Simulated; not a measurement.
Relaxation of a periodic cell of 17 atoms, Mg$_{8}$NO$_{8}$ (host MgO, host structure Fm-3m, interstitial N), to a largest force component of 0.08 eV/Å in at most 25 steps.

Level of theory: DFT PBEsol, scalar-relativistic, plane waves, PAW. Settings: PAW set soft_1, cutoff 420 eV, k mesh 2x2x2, fermi-dirac smearing 0.02 eV, spin collinear.

```xyz
17
Lattice="0.0000 3.9200 3.9200 3.9200 0.0000 3.9200 3.9200 3.9200 0.0000" Properties=species:S:1:pos:R:3:forces:R:3
Mg 0.000 0.000 0.000 3.82 -4.00 -2.95
O 1.960 1.960 1.960 0.01 0.00 0.00
Mg 1.960 1.960 0.000 0.19 -0.10 -0.10
O 3.920 3.920 1.960 5.13 -5.42 5.80
Mg 1.960 0.000 1.960 -0.37 -0.19 -0.01
O 3.920 1.960 3.920 4.62 4.14 -3.30
Mg 3.920 1.960 1.960 0.18 0.36 -0.11
O 5.880 3.920 3.920 -4.86 -5.27 -3.66
Mg 0.000 1.960 1.960 2.38 1.98 2.99
O 1.960 3.920 3.920 0.01 0.01 0.01
Mg 1.960 3.920 1.960 -1.84 -2.24 2.69
O 3.920 5.880 3.920 -0.01 -0.01 0.01
Mg 1.960 1.960 3.920 -5.65 5.45 -4.93
O 3.920 3.920 5.880 0.00 0.00 0.00
Mg 3.920 3.920 3.920 -0.05 0.14 -0.32
O 5.880 5.880 5.880 -5.12 4.73 5.93
N 6.839 4.934 4.812 1.55 0.41 -2.03
```

Q: Where does it end, and by what steps?

A: It converged. Limits of this set-up: coarse k mesh, PAW files made for another functional. After 12 steps the energy has fallen by 8.879 eV; N17 moved furthest, 1.11 Å. Parted: Mg1–O6 (1.96 → 2.64 Å), O6–Mg13 (1.96 → 2.69 Å), Mg11–N17 (1.76 → 2.96 Å). Joined: Mg3–N17 (3.23 → 2.39 Å), Mg5–O6 (3.39 → 2.47 Å), Mg7–N17 (3.17 → 2.26 Å), Mg15–N17 (3.20 → 2.33 Å).

```json
{"step": "0", "energy less start (eV)": "0.0000", "largest force component (eV/Å)": "5.930", "accepted": "yes"}
{"step": "1", "energy less start (eV)": "-3.2248", "largest force component (eV/Å)": "4.921", "accepted": "yes"}
{"step": "2", "energy less start (eV)": "-5.5369", "largest force component (eV/Å)": "2.768", "accepted": "yes"}
{"step": "3", "energy less start (eV)": "-5.9320", "largest force component (eV/Å)": "2.747", "accepted": "yes"}
{"step": "4", "energy less start (eV)": "-6.9275", "largest force component (eV/Å)": "1.386", "accepted": "yes"}
{"step": "5", "energy less start (eV)": "-7.6881", "largest force component (eV/Å)": "1.179", "accepted": "yes"}
{"step": "6", "energy less start (eV)": "-8.1599", "largest force component (eV/Å)": "1.355", "accepted": "yes"}
{"step": "7", "energy less start (eV)": "-8.4585", "largest force component (eV/Å)": "3.035", "accepted": "yes"}
{"step": "8", "energy less start (eV)": "-8.7614", "largest force component (eV/Å)": "0.473", "accepted": "yes"}
{"step": "9", "energy less start (eV)": "-8.8679", "largest force component (eV/Å)": "0.306", "accepted": "yes"}
{"step": "10", "energy less start (eV)": "-8.8760", "largest force component (eV/Å)": "0.153", "accepted": "yes"}
{"step": "11", "energy less start (eV)": "-8.8767", "largest force component (eV/Å)": "0.089", "accepted": "yes"}
{"step": "12", "energy less start (eV)": "-8.8788", "largest force component (eV/Å)": "0.058", "accepted": "yes"}
```

```xyz
17
Lattice="0.0000 3.9200 3.9200 3.9200 0.0000 3.9200 3.9200 3.9200 0.0000" Properties=species:S:1:pos:R:3
Mg -0.068 -0.150 0.068
O 1.876 1.889 2.019
Mg 2.030 1.847 0.105
O 3.819 3.869 2.005
Mg 1.852 -0.104 2.062
O 4.394 2.394 3.530
Mg 3.812 1.859 1.950
O 5.843 3.892 4.007
Mg -0.076 1.884 2.085
O 1.882 3.854 3.985
Mg 1.891 3.860 2.010
O 3.860 5.818 3.983
Mg 1.789 1.902 3.979
O 3.844 3.843 5.944
Mg 3.806 3.961 4.018
O 5.831 5.786 5.915
N 7.493 5.570 4.188
```

Run time: 65 s on 1 thread of Intel(R) Xeon(R) 6975P-C (Granite Rapids) (shared host), peak memory 0.52 GiB.
